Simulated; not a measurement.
**BN: relaxation**

Aim: relax BN.

Computed with an electronic-structure code (DFT PBE, scalar-relativistic, plane waves, PAW, unless a step's input says otherwise).

## 1. The structure to begin with

It takes space group Fmm2 (No. 42, orthorhombic). The conventional cell has a = 2.503 Å, b = 6.991 Å, c = 4.332 Å, α = 90.00°, β = 90.00°, γ = 90.00°. B (site symmetry mm2) has 3 N at 1.44 Å in its first shell of neighbours. N (site symmetry mm2) has 3 B at 1.44 Å in its first shell of neighbours.

Structure file:

```xyz
2
Lattice="0.0000 3.4953 2.1661 1.2516 0.0000 2.1661 1.2516 3.4953 0.0000" Properties=species:S:1:pos:R:3 pbc="T T T"
B     1.2516    3.4953    0.0002
N     1.2516    3.4953    2.8881
```

The structure comes from the Materials Project (structure only).

## 2. Quick check of gap, pressure and forces

input.yaml

```yaml
crystal:
  lattice:
    - [0.0, 3.49531583, 2.16609124]
    - [1.2516321, 0.0, 2.16609124]
    - [1.2516321, 3.49531583, 0.0]
  atoms:
    - { symbol: B, position: [4.865e-05, 4.865e-05, 0.99995135] }
    - { symbol: "N", position: [0.66665134, 0.66665134, 0.33334866] }
basis:
  ecutwfc: 420
kpoints:
  mp_grid: { grid: [8, 8, 8] }
hamiltonian:
  xc: pbe
  pseudopotentials: { kind: paw, paw: { folder: soft_1 } }
scf:
  occupations: { method: gaussian, width: 0.1 }
output:
  forces: true
  stress: true
  eigenvalues: true
```

Command:

```bash
$ dft run input.yaml --threads 2 --pin off --max-ram 6144MiB --backend cpu --events-out ev --progress --plain --runs-dir out
```

The program printed:

```text
[... 33 lines left out ...]
SCF 1 converged in 8 iterations: F = -542.421090 eV  dr2 = 1.54e-11
SCF converged after 8 iterations
Free energy (F): -542.421090 eV
Harris-Foulkes:  -542.421090 eV  (|F-HF|=1.36e-11)
Internal energy: -542.421090 eV  (E = F + TS)
E sigma→0 (E₀):  -542.421090 eV
Fermi energy:    6.262707 eV
--- Per-component energies (eV) ---
  E_band       = -23.223976
  E_kinetic    = 181.489772
  E_local      = -356.829348  (includes V_loc(G=0)·N_el)
  E_nonlocal   = 43.112957
  E_hartree    = 123.126977
  E_xc         = -91.995373
  E_vxc        = -113.456752  (∫ρ·V_xc dr)
  E_paw        = -207.043223  (= ΣΔE_a)
  E_vpaw       = -23.795458  (= ΣTr[D̂ρ^β])
  E_aug_tail   = 0.000929  (compensation charges beyond the density's cutoff)
  E_ewald      = -234.283781
  E_smearing   = -0.000000  (= −TS)
  E_closure    = -0.000000  (closes the sum)
  Σ components = -542.421090   (vs F -542.421090, Δ=0.00e0)
--- Forces (eV/Å), atoms counted from 1 ---
  atom   1  B     -0.00000000     0.00000000     0.00961566
  atom   2  N      0.00000000    -0.00000000    -0.00961465
  max |Σ_I F_I| component: 1.01e-6 eV/Å
--- Stress (GPa, compression-positive) ---
        3.693808       0.000000       0.000000
        0.000000       1.741600      -0.000000
        0.000000      -0.000000       3.737268
  P = ⅓ Tr σ = 3.0576 GPa (30.576 kbar)
--- Band table (eV; the first three rows and the last of 95) ---
  k-point 0: bands = ["-13.5393", "-0.1563", "2.9065", "2.9137", "9.1873", "15.8606", "15.9200", "17.2876"]
  k-point 1: bands = ["-13.2295", "0.1476", "1.7173", "2.3635", "9.8657", "15.7377", "16.2422", "17.1659"]
  k-point 2: bands = ["-12.3460", "-0.8548", "1.0584", "1.2879", "11.4214", "13.8119", "15.5216", "20.3457"]
  k-point 94: bands = ["-10.3953", "-4.7499", "0.1100", "3.8028", "10.0931", "13.7348", "16.5673", "18.0353"]
```

Wall time 0.92 s (2 threads of Intel Xeon Platinum 8375C at 2.90GHz (Ice Lake), shared host); peak memory 0.34 GiB.

Read-out: pressure 3.1 GPa, largest force 0.01 eV/Å, gap on this mesh 3.83 eV. By this gap the next run takes a mesh of 12×12×12 and a smearing of 0.02 eV.

## 3. Full relaxation

input.yaml, as its differences from that of step 2:

```diff
@@ -11,3 +11,3 @@
 kpoints:
-  mp_grid: { grid: [8, 8, 8] }
+  mp_grid: { grid: [12, 12, 12] }
 hamiltonian:
@@ -16,3 +16,3 @@
 scf:
-  occupations: { method: gaussian, width: 0.1 }
+  occupations: { method: gaussian, width: 0.02 }
 output:
@@ -21 +21,6 @@
   eigenvalues: true
+relax:
+  adjacent_minimum: "off"
+  f_tol: 0.005
+  max_steps: 80
+  cell: { stress_tol: 0.05 }
```

Command:

```bash
$ dft run input.yaml --threads 2 --pin off --max-ram 6144MiB --backend cpu --events-out ev --progress --plain --runs-dir out
```

The program printed:

```text
Warning: RAYON_NUM_THREADS=2 ignored (pool sized by the plan → 2); use --threads N
Engine: dft, x86_64-unknown-linux-gnu
Pseudopotentials: kind: paw
Pseudopotential: B, paw, valence charge 3, recommended cutoff 420 eV (normal), <dir>
Pseudopotential: N, paw, valence charge 5, recommended cutoff 420 eV (normal), <dir>
Functional definition: PBE
  parameter kappa = 0.804
  parameter beta = 0.06672455060314922
  exchange = pbe_x(kappa = kappa, mu = beta*pi^2/3)
  correlation = pbe_c(beta = beta)
Crystal: 2 atoms, lattice volume = 18.953 Å³
Basis set: ecut = 420 eV, 365 PW (Γ), exchange–correlation on 60×36×50 points (8 copies of the dense FFT grid, shifted against one another)
Bands: 8, of which v1, the nominal top of the filled ones, is band 4 counted from 1 (3 counted from 0)
Symmetry: 4 space group operations
Space group: Fmm2 (ITA 42), of the structure as read, at distance tolerance 2.7e-5 Å
k-points: 280 of 1728 (time reversal used)
Non-local potential: B, projectors of the file, l = 0: 2, l = 1: 2, l = 2: 1
Non-local potential: N, projectors of the file, l = 0: 2, l = 1: 2, l = 2: 1
PAW form: soft (Blöchl's): semilocal exchange-correlation on the pseudo side does not see the compensation charge
PAW one-centre angular grid: B, 110 points (default); XC on 64 Gauss nodes
PAW one-centre angular grid: N, 110 points (default); XC on 64 Gauss nodes
Initial density: superposition of atomic densities (chi_scale 0.1, normalization cell, long waves kept (reshape's long-wave potential 0.01 eV rms))
Initial wavefunctions: pseudopotential atomic-orbital guess
Functional: x = pbe(κ = 0.804, μ = 0.2195149727645171), c = pbe(β = 0.06672455060314922)
SCF iter   1: F=—  HF=-543.791313 eV  |F-HF|=—  |Δ(HF+E_count)|=         —  Δρ=1.43e-1  dr2=3.88e0  ethr=3.10e-3  ⟨swp⟩=4.8  Hψ=15434  notcnv=0
preconditioner: auto → none  [insulator: Δε(μ)=5.397 eV  Ē_g=19.700 eV  σ=0.020 eV  W_gap=1.00  n_scr=2 (ndim 8)  ℏωp=24.1 eV  f_vac=0.000  D(μ)=0.00/eV (n_scr^D=0)  ε∞_Penn≈2.5]
SCF iter   2: F=—  HF=-542.554579 eV  |F-HF|=—  |Δ(HF+E_count)|=    1.24e0  Δρ=6.90e-2  dr2=4.91e-1  ethr=3.10e-3  ⟨swp⟩=3.0  Hψ=7593  notcnv=0
SCF iter   3: F=—  HF=-542.428299 eV  |F-HF|=—  |Δ(HF+E_count)|=   1.26e-1  Δρ=2.29e-2  dr2=5.73e-2  ethr=3.10e-3  ⟨swp⟩=2.2  Hψ=5019  notcnv=0
SCF iter   4: F=—  HF=-542.421357 eV  |F-HF|=—  |Δ(HF+E_count)|=   6.94e-3  Δρ=8.15e-3  dr2=6.97e-3  ethr=7.17e-4  ⟨swp⟩=2.0  Hψ=4218  notcnv=0
SCF iter   5: F=—  HF=-542.421114 eV  |F-HF|=—  |Δ(HF+E_count)|=   2.43e-4  Δρ=1.22e-3  dr2=1.44e-4  ethr=8.72e-5  ⟨swp⟩=3.1  Hψ=4618  notcnv=0
SCF iter   6: F=—  HF=-542.421146 eV  |F-HF|=—  |Δ(HF+E_count)|=   3.18e-5  Δρ=1.32e-4  dr2=2.08e-6  ethr=1.80e-6  ⟨swp⟩=2.0  Hψ=3342  notcnv=0
SCF iter   7: F=—  HF=-542.421148 eV  |F-HF|=—  |Δ(HF+E_count)|=   1.95e-6  Δρ=6.33e-6  dr2=4.33e-9  ethr=1.25e-9  ⟨swp⟩=3.5  Hψ=11003  notcnv=0
SCF iter   8: F=-542.421148 eV  HF=-542.421148 eV  |F-HF|=1.23e-11  |Δ(HF+E_count)|=   4.77e-9  Δρ=3.41e-7  dr2=1.27e-11  ethr=5.41e-11  ⟨swp⟩=1.3  Hψ=6773  notcnv=0
SCF 1 converged in 8 iterations: F = -542.421148 eV  dr2 = 1.27e-11
relax step   1: F+E_penalty+E_count = -542.42114802 eV  Δ(F+E_penalty+E_count) = +0.000e0 eV  max|allowed force component| = 9.601e-3 eV/Å  Δτ_max = 0.0000 Å  P = +3.056 GPa  Ω = 18.953 Å³  (8 SCF iters, dr2 threshold 1.00e-7 eV, accepted)
Crystal: 2 atoms, lattice volume = 19.578 Å³
Basis set: ecut = 420 eV, 387 PW (Γ), exchange–correlation on 60×36×50 points (8 copies of the dense FFT grid, shifted against one another)
Initial density: handed on by an earlier stage of this run
Initial wavefunctions: those handed on with the density
iter 1 solved again at ethr=7.58e-5 eV; its pass at ethr=3.10e-3 eV (dr2=6.06e-3 eV) is discarded
SCF iter   1: F=—  HF=-542.427020 eV  |F-HF|=—  |Δ(HF+E_count)|=         —  Δρ=4.35e-3  dr2=5.78e-3  ethr=7.58e-5  ⟨swp⟩=1.0  Hψ=20614  notcnv=0
preconditioner: auto → none  [insulator: Δε(μ)=3.914 eV  Ē_g=18.291 eV  σ=0.020 eV  W_gap=1.00  n_scr=2 (ndim 8)  ℏωp=23.7 eV  f_vac=0.106  D(μ)=0.00/eV (n_scr^D=0)  ε∞_Penn≈2.7]
SCF iter   2: F=—  HF=-542.425607 eV  |F-HF|=—  |Δ(HF+E_count)|=   1.41e-3  Δρ=2.17e-3  dr2=6.90e-4  ethr=7.23e-5  ⟨swp⟩=2.8  Hψ=4366  notcnv=0
SCF iter   3: F=—  HF=-542.425549 eV  |F-HF|=—  |Δ(HF+E_count)|=   5.88e-5  Δρ=6.80e-4  dr2=1.04e-4  ethr=8.62e-6  ⟨swp⟩=2.2  Hψ=4273  notcnv=0
SCF iter   4: F=—  HF=-542.425569 eV  |F-HF|=—  |Δ(HF+E_count)|=   2.02e-5  Δρ=1.98e-4  dr2=3.53e-6  ethr=1.30e-6  ⟨swp⟩=2.9  Hψ=3436  notcnv=0
SCF iter   5: F=-542.425573 eV  HF=-542.425573 eV  |F-HF|=2.66e-10  |Δ(HF+E_count)|=   4.08e-6  Δρ=9.65e-6  dr2=1.35e-8  ethr=2.50e-9  ⟨swp⟩=4.0  Hψ=12694  notcnv=0
SCF 2 converged in 5 iterations: F = -542.425573 eV  dr2 = 1.35e-8
relax step   2: F+E_penalty+E_count = -542.42557296 eV  Δ(F+E_penalty+E_count) = -4.425e-3 eV  max|allowed force component| = 3.538e-3 eV/Å  Δτ_max = 0.0000 Å  P = +1.141 GPa  Ω = 19.578 Å³  energy of the carried Pulay correction = -1.255e-3 eV  (5 SCF iters, dr2 threshold 2.00e-7 eV, accepted)
Crystal: 2 atoms, lattice volume = 20.058 Å³
iter 1 solved again at ethr=3.58e-5 eV; its pass at ethr=3.10e-3 eV (dr2=2.86e-3 eV) is discarded
SCF iter   1: F=—  HF=-542.426886 eV  |F-HF|=—  |Δ(HF+E_count)|=         —  Δρ=2.90e-3  dr2=2.73e-3  ethr=3.58e-5  ⟨swp⟩=1.3  Hψ=20779  notcnv=0
preconditioner: auto → none  [insulator: Δε(μ)=3.997 eV  Ē_g=18.223 eV  σ=0.020 eV  W_gap=1.00  n_scr=2 (ndim 8)  ℏωp=23.5 eV  f_vac=0.131  D(μ)=0.00/eV (n_scr^D=0)  ε∞_Penn≈2.7]
SCF iter   2: F=—  HF=-542.426325 eV  |F-HF|=—  |Δ(HF+E_count)|=   5.61e-4  Δρ=1.53e-3  dr2=3.48e-4  ethr=3.41e-5  ⟨swp⟩=2.8  Hψ=4352  notcnv=0
SCF iter   3: F=—  HF=-542.426325 eV  |F-HF|=—  |Δ(HF+E_count)|=   3.89e-8  Δρ=5.09e-4  dr2=5.66e-5  ethr=4.35e-6  ⟨swp⟩=2.2  Hψ=3757  notcnv=0
SCF iter   4: F=—  HF=-542.426336 eV  |F-HF|=—  |Δ(HF+E_count)|=   1.03e-5  Δρ=1.44e-4  dr2=1.94e-6  ethr=7.08e-7  ⟨swp⟩=3.0  Hψ=3438  notcnv=0
SCF iter   5: F=-542.426338 eV  HF=-542.426338 eV  |F-HF|=2.68e-10  |Δ(HF+E_count)|=   2.27e-6  Δρ=7.80e-6  dr2=8.43e-9  ethr=2.50e-9  ⟨swp⟩=6.8  Hψ=12101  notcnv=0
SCF 3 converged in 5 iterations: F = -542.426338 eV  dr2 = 8.43e-9
relax step   3: F+E_penalty+E_count = -542.42633788 eV  Δ(F+E_penalty+E_count) = -7.649e-4 eV  max|allowed force component| = 7.020e-3 eV/Å  Δτ_max = 0.0002 Å  P = +0.485 GPa  Ω = 20.058 Å³  energy of the carried Pulay correction = -2.191e-3 eV  (5 SCF iters, dr2 threshold 2.00e-7 eV, accepted)
[... from here on, the SCF cycles and remarks between the steps are left out ...]
relax step   4: F+E_penalty+E_count = -542.42616883 eV  Δ(F+E_penalty+E_count) = +1.691e-4 eV  max|allowed force component| = 6.199e-3 eV/Å  Δτ_max = 0.0001 Å  P = +0.054 GPa  Ω = 20.231 Å³  energy of the carried Pulay correction = -2.524e-3 eV  (5 SCF iters, dr2 threshold 2.00e-7 eV, accepted)
relax step   5: F+E_penalty+E_count = -542.42617065 eV  Δ(F+E_penalty+E_count) = -1.816e-6 eV  max|allowed force component| = 3.262e-3 eV/Å  Δτ_max = 0.0001 Å  P = +0.007 GPa  Ω = 20.231 Å³  energy of the carried Pulay correction = -2.524e-3 eV  (2 SCF iters, dr2 threshold 4.75e-8 eV, accepted)
relax step   6: F+E_penalty+E_count = -542.43145205 eV  Δ(F+E_penalty+E_count) = -5.281e-3 eV  max|allowed force component| = 3.373e-3 eV/Å  Δτ_max = 0.0000 Å  P = +0.406 GPa  Ω = 20.231 Å³  stress off target by 8.03e-1 GPa  SCF on the basis re-selected at this cell (its energy is not comparable with the rows above)  (6 SCF iters)
relax step   7: F+E_penalty+E_count = -542.43217411 eV  Δ(F+E_penalty+E_count) = -7.221e-4 eV  max|allowed force component| = 2.507e-4 eV/Å  Δτ_max = 0.0000 Å  P = +0.221 GPa  Ω = 20.681 Å³  energy of the carried Pulay correction = -1.040e-3 eV  (5 SCF iters, dr2 threshold 2.00e-7 eV, accepted)
relax step   8: F+E_penalty+E_count = -542.43131317 eV  Δ(F+E_penalty+E_count) = +8.609e-4 eV  max|allowed force component| = 5.211e-4 eV/Å  Δτ_max = 0.0000 Å  P = -0.007 GPa  Ω = 21.299 Å³  energy of the carried Pulay correction = -2.775e-3 eV  (5 SCF iters, dr2 threshold 2.00e-7 eV, accepted)
relax step   9: F+E_penalty+E_count = -542.43514959 eV  Δ(F+E_penalty+E_count) = -3.836e-3 eV  max|allowed force component| = 4.126e-4 eV/Å  Δτ_max = 0.0000 Å  P = +0.097 GPa  Ω = 21.299 Å³  stress off target by 3.61e-1 GPa  SCF on the basis re-selected at this cell (its energy is not comparable with the rows above)  (6 SCF iters)
relax step  10: F+E_penalty+E_count = -542.43487213 eV  Δ(F+E_penalty+E_count) = +2.775e-4 eV  max|allowed force component| = 7.309e-4 eV/Å  Δτ_max = 0.0000 Å  P = +0.042 GPa  Ω = 21.756 Å³  energy of the carried Pulay correction = -9.834e-4 eV  (5 SCF iters, dr2 threshold 2.00e-7 eV, accepted)
relax step  11: F+E_penalty+E_count = -542.43433782 eV  Δ(F+E_penalty+E_count) = +5.343e-4 eV  max|allowed force component| = 3.776e-4 eV/Å  Δτ_max = 0.0000 Å  P = -0.005 GPa  Ω = 22.015 Å³  energy of the carried Pulay correction = -1.617e-3 eV  (5 SCF iters, dr2 threshold 4.26e-8 eV, accepted)
relax step  12: F+E_penalty+E_count = -542.43635285 eV  Δ(F+E_penalty+E_count) = -2.015e-3 eV  max|allowed force component| = 3.197e-4 eV/Å  Δτ_max = 0.0000 Å  P = +0.048 GPa  Ω = 22.015 Å³  stress off target by 1.89e-1 GPa  SCF on the basis re-selected at this cell (its energy is not comparable with the rows above)  (5 SCF iters)
relax step  13: F+E_penalty+E_count = -542.43610836 eV  Δ(F+E_penalty+E_count) = +2.445e-4 eV  max|allowed force component| = 8.371e-5 eV/Å  Δτ_max = 0.0000 Å  P = +0.040 GPa  Ω = 22.242 Å³  energy of the carried Pulay correction = -4.511e-4 eV  (5 SCF iters, dr2 threshold 8.90e-8 eV, accepted)
relax step  14: F+E_penalty+E_count = -542.43561592 eV  Δ(F+E_penalty+E_count) = +4.924e-4 eV  max|allowed force component| = 8.337e-7 eV/Å  Δτ_max = 0.0000 Å  P = +0.008 GPa  Ω = 22.505 Å³  energy of the carried Pulay correction = -1.023e-3 eV  (5 SCF iters, dr2 threshold 2.57e-8 eV, accepted)
relax step  15: F+E_penalty+E_count = -542.43680094 eV  Δ(F+E_penalty+E_count) = -1.185e-3 eV  max|allowed force component| = 5.705e-6 eV/Å  Δτ_max = 0.0000 Å  P = +0.038 GPa  Ω = 22.505 Å³  stress off target by 1.09e-1 GPa  SCF on the basis re-selected at this cell (its energy is not comparable with the rows above)  (5 SCF iters)
relax step  16: F+E_penalty+E_count = -542.43638623 eV  Δ(F+E_penalty+E_count) = +4.147e-4 eV  max|allowed force component| = 2.045e-5 eV/Å  Δτ_max = 0.0000 Å  P = +0.009 GPa  Ω = 22.771 Å³  energy of the carried Pulay correction = -5.239e-4 eV  (5 SCF iters, dr2 threshold 2.97e-8 eV, accepted)
relax step  17: F+E_penalty+E_count = -542.43625665 eV  Δ(F+E_penalty+E_count) = +1.296e-4 eV  max|allowed force component| = 2.470e-5 eV/Å  Δτ_max = 0.0000 Å  P = +0.000 GPa  Ω = 22.836 Å³  energy of the carried Pulay correction = -6.576e-4 eV  (6 SCF iters, accepted)
relax step  18: F+E_penalty+E_count = -542.43697407 eV  Δ(F+E_penalty+E_count) = -7.174e-4 eV  max|allowed force component| = 4.516e-5 eV/Å  Δτ_max = 0.0000 Å  P = +0.018 GPa  Ω = 22.836 Å³  stress off target by 6.87e-2 GPa  SCF on the basis re-selected at this cell (its energy is not comparable with the rows above)  (5 SCF iters)
relax step  19: F+E_penalty+E_count = -542.43663915 eV  Δ(F+E_penalty+E_count) = +3.349e-4 eV  max|allowed force component| = 1.898e-5 eV/Å  Δτ_max = 0.0000 Å  P = +0.000 GPa  Ω = 23.034 Å³  energy of the carried Pulay correction = -3.842e-4 eV  (5 SCF iters, dr2 threshold 1.18e-8 eV, accepted)
relax step  20: F+E_penalty+E_count = -542.43657464 eV  Δ(F+E_penalty+E_count) = +6.451e-5 eV  max|allowed force component| = 7.553e-6 eV/Å  Δτ_max = 0.0000 Å  P = -0.001 GPa  Ω = 23.067 Å³  energy of the carried Pulay correction = -4.497e-4 eV  (6 SCF iters, accepted)
iter 1 solved again at ethr=7.51e-8 eV; its pass at ethr=3.10e-3 eV (dr2=6.01e-6 eV) is discarded
SCF iter   1: F=—  HF=-542.437062 eV  |F-HF|=—  |Δ(HF+E_count)|=         —  Δρ=7.01e-5  dr2=9.63e-8  ethr=7.51e-8  ⟨swp⟩=3.0  Hψ=22845  notcnv=0
preconditioner: auto → none  [insulator: Δε(μ)=4.338 eV  Ē_g=17.866 eV  σ=0.020 eV  W_gap=1.00  n_scr=2 (ndim 8)  ℏωp=21.9 eV  f_vac=0.237  D(μ)=0.00/eV (n_scr^D=0)  ε∞_Penn≈2.5]
SCF iter   2: F=—  HF=-542.437059 eV  |F-HF|=—  |Δ(HF+E_count)|=   2.83e-6  Δρ=3.49e-5  dr2=2.46e-8  ethr=1.20e-9  ⟨swp⟩=2.4  Hψ=3252  notcnv=0
SCF iter   3: F=—  HF=-542.437064 eV  |F-HF|=—  |Δ(HF+E_count)|=   5.53e-6  Δρ=9.03e-6  dr2=8.75e-9  ethr=3.07e-10  ⟨swp⟩=2.1  Hψ=3328  notcnv=0
SCF iter   4: F=—  HF=-542.437065 eV  |F-HF|=—  |Δ(HF+E_count)|=   1.79e-7  Δρ=1.16e-6  dr2=8.92e-11  ethr=1.09e-10  ⟨swp⟩=2.0  Hψ=3136  notcnv=0
SCF iter   5: F=-542.437065 eV  HF=-542.437065 eV  |F-HF|=2.84e-12  |Δ(HF+E_count)|=   1.90e-9  Δρ=7.74e-8  dr2=8.79e-13  ethr=1.00e-12  ⟨swp⟩=5.9  Hψ=8359  notcnv=0
SCF 21 converged in 5 iterations: F = -542.437065 eV  dr2 = 8.79e-13
relax step  21: F+E_penalty+E_count = -542.43706459 eV  Δ(F+E_penalty+E_count) = -4.899e-4 eV  max|allowed force component| = 1.056e-5 eV/Å  Δτ_max = 0.0000 Å  P = +0.010 GPa  Ω = 23.067 Å³  stress off target by 4.54e-2 GPa  SCF on the basis re-selected at this cell (its energy is not comparable with the rows above)  (5 SCF iters)
basis re-selected at this cell: Δ(F+E_penalty+E_count) = -4.899e-4 eV, ΔP = +0.011 GPa vs the last step (what re-selecting the basis moved, of the pressure what is left beyond the Pulay correction that the steps carried, after the strain that the cell walked since its last selection, with what the two solves' SCF thresholds leave and, on support functions, any second-order correction that the steps lacked; it is no measure of the basis error at this ecutwfc). This SCF's stress stands 4.54e-2 GPa from its target on what of the cell is left free (relax.cell.stress_tol is 5.00e-2 GPa) and its largest allowed force component is 1.06e-5 eV/Å (relax.f_tol is 5.00e-3 eV/Å): within both
SCF converged after 5 iterations
Free energy (F): -542.437065 eV
Harris-Foulkes:  -542.437065 eV  (|F-HF|=2.84e-12)
Internal energy: -542.437065 eV  (E = F + TS)
E sigma→0 (E₀):  -542.437065 eV
Fermi energy:    4.654237 eV
--- Per-component energies (eV) ---
  E_band       = -37.257626
  E_kinetic    = 180.824674
  E_local      = -470.256562  (includes V_loc(G=0)·N_el)
  E_nonlocal   = 43.035010
  E_hartree    = 173.022627
  E_xc         = -91.802369
  E_vxc        = -113.192164  (∫ρ·V_xc dr)
  E_paw        = -206.971844  (= ΣΔE_a)
  E_vpaw       = -23.714761  (= ΣTr[D̂ρ^β])
  E_aug_tail   = 0.000936  (compensation charges beyond the density's cutoff)
  E_ewald      = -170.289536
  E_smearing   = -0.000000  (= −TS)
  E_closure    = 0.000000  (closes the sum)
  Σ components = -542.437065   (vs F -542.437065, Δ=0.00e0)
--- Forces (eV/Å), atoms counted from 1 ---
  atom   1  B     -0.00000000     0.00000000    -0.00001061
  atom   2  N      0.00000000     0.00000000     0.00001051
  max |Σ_I F_I| component: 1.00e-7 eV/Å
--- Stress (GPa, compression-positive) ---
       -0.007429       0.000000      -0.000000
        0.000000       0.045407      -0.000000
       -0.000000       0.000000      -0.007871
  P = ⅓ Tr σ = 0.0100 GPa (0.100 kbar)
--- Band table (eV; the first three rows and the last of 280) ---
  k-point 0: bands = ["-15.1761", "-2.4614", "1.1081", "1.1081", "6.8233", "13.9951", "14.0064", "14.7752"]
  k-point 1: bands = ["-15.0424", "-2.2974", "0.5479", "0.8523", "7.0993", "13.9032", "14.3922", "14.5836"]
  k-point 2: bands = ["-14.6491", "-1.8114", "-0.8573", "0.2283", "7.8604", "13.2963", "13.6878", "16.1742"]
  k-point 279: bands = ["-12.1078", "-6.4134", "-1.6673", "1.6888", "7.6379", "11.8935", "14.4250", "15.3799"]
--- Relaxed structure (15 steps of the walk, 15 accepted, 6 SCFs on fresh bases) ---
  F+E_penalty+E_count = -542.43706459 eV   max|allowed force component| = 1.056e-5 eV/Å   (the final SCF, on the basis selected at the relaxed cell)
  cell:  # Å, volume = 23.0670 Å³
    - [-4.1273587063521836e-17, 4.222817667462075, 2.174891156812849]
    - [1.2558023503575853, -1.4461208827304344e-17, 2.174891156812849]
    - [1.2558023503575853, 4.222817667462075, -5.137615144206721e-19]
  atoms:
    - { symbol: B, position: [2.452352662812792e-5, 2.4523526627905874e-5, 0.999975476473372] }
    - { symbol: N, position: [0.6666754664733722, 0.666675466473372, 0.33332453352662794] }
```

It took 52 s on 2 threads of Intel Xeon Platinum 8375C at 2.90GHz (Ice Lake), shared host; peak memory 0.44 GiB.

Relaxation path:

```csv
step,E - E(step 1) (eV/cell),largest force component (eV/Å),pressure (GPa),volume (Å³)
1,0.0000,0.0096,3.06,18.95
2,-0.0044,0.0035,1.14,19.58
3,-0.0052,0.0070,0.48,20.06
4,-0.0050,0.0062,0.05,20.23
5,-0.0050,0.0033,0.01,20.23
6,-0.0103,0.0034,0.41,20.23
7,-0.0110,0.0003,0.22,20.68
8,-0.0102,0.0005,-0.01,21.30
9,-0.0140,0.0004,0.10,21.30
10,-0.0137,0.0007,0.04,21.76
11,-0.0132,0.0004,0.00,22.02
12,-0.0152,0.0003,0.05,22.02
13,-0.0150,0.0001,0.04,22.24
14,-0.0145,0.0000,0.01,22.51
15,-0.0157,0.0000,0.04,22.51
16,-0.0152,0.0000,0.01,22.77
17,-0.0151,0.0000,0.00,22.84
18,-0.0158,0.0000,0.02,22.84
19,-0.0155,0.0000,0.00,23.03
20,-0.0154,0.0000,0.00,23.07
21,-0.0159,0.0000,0.01,23.07
```

Step 1 is the start. Steps 6, 9, 12, 15, 18, 21 each repeat the geometry before them on a plane-wave basis chosen anew, so the energy can jump there without any move. The walk judges its steps with a correction for the finite basis (Pulay term) that this column leaves out, so accepted steps can climb here and lower ones be refused.

Lengths and angles in the start's conventional setting:

|  | before | after | change |
| --- | --- | --- | --- |
| a (Å) | 2.503 | 2.512 | +0.3 % |
| b (Å) | 6.991 | 8.446 | +20.8 % |
| c (Å) | 4.332 | 4.350 | +0.4 % |
| volume (Å³/atom) | 9.48 | 11.53 | +21.7 % |
| shortest distance (Å) | 1.444 | 1.450 | +0.4 % |
| space group (0.01 Å) | Fmm2 | Fmm2 | same |

The end holds layers, chains or molecules that no bond joins, and this functional has no dispersion term, so the space between them comes out too large.

The run keeps the 4 symmetry operations of the start, so it could not have lowered the symmetry.

[end of part 1 of 2]
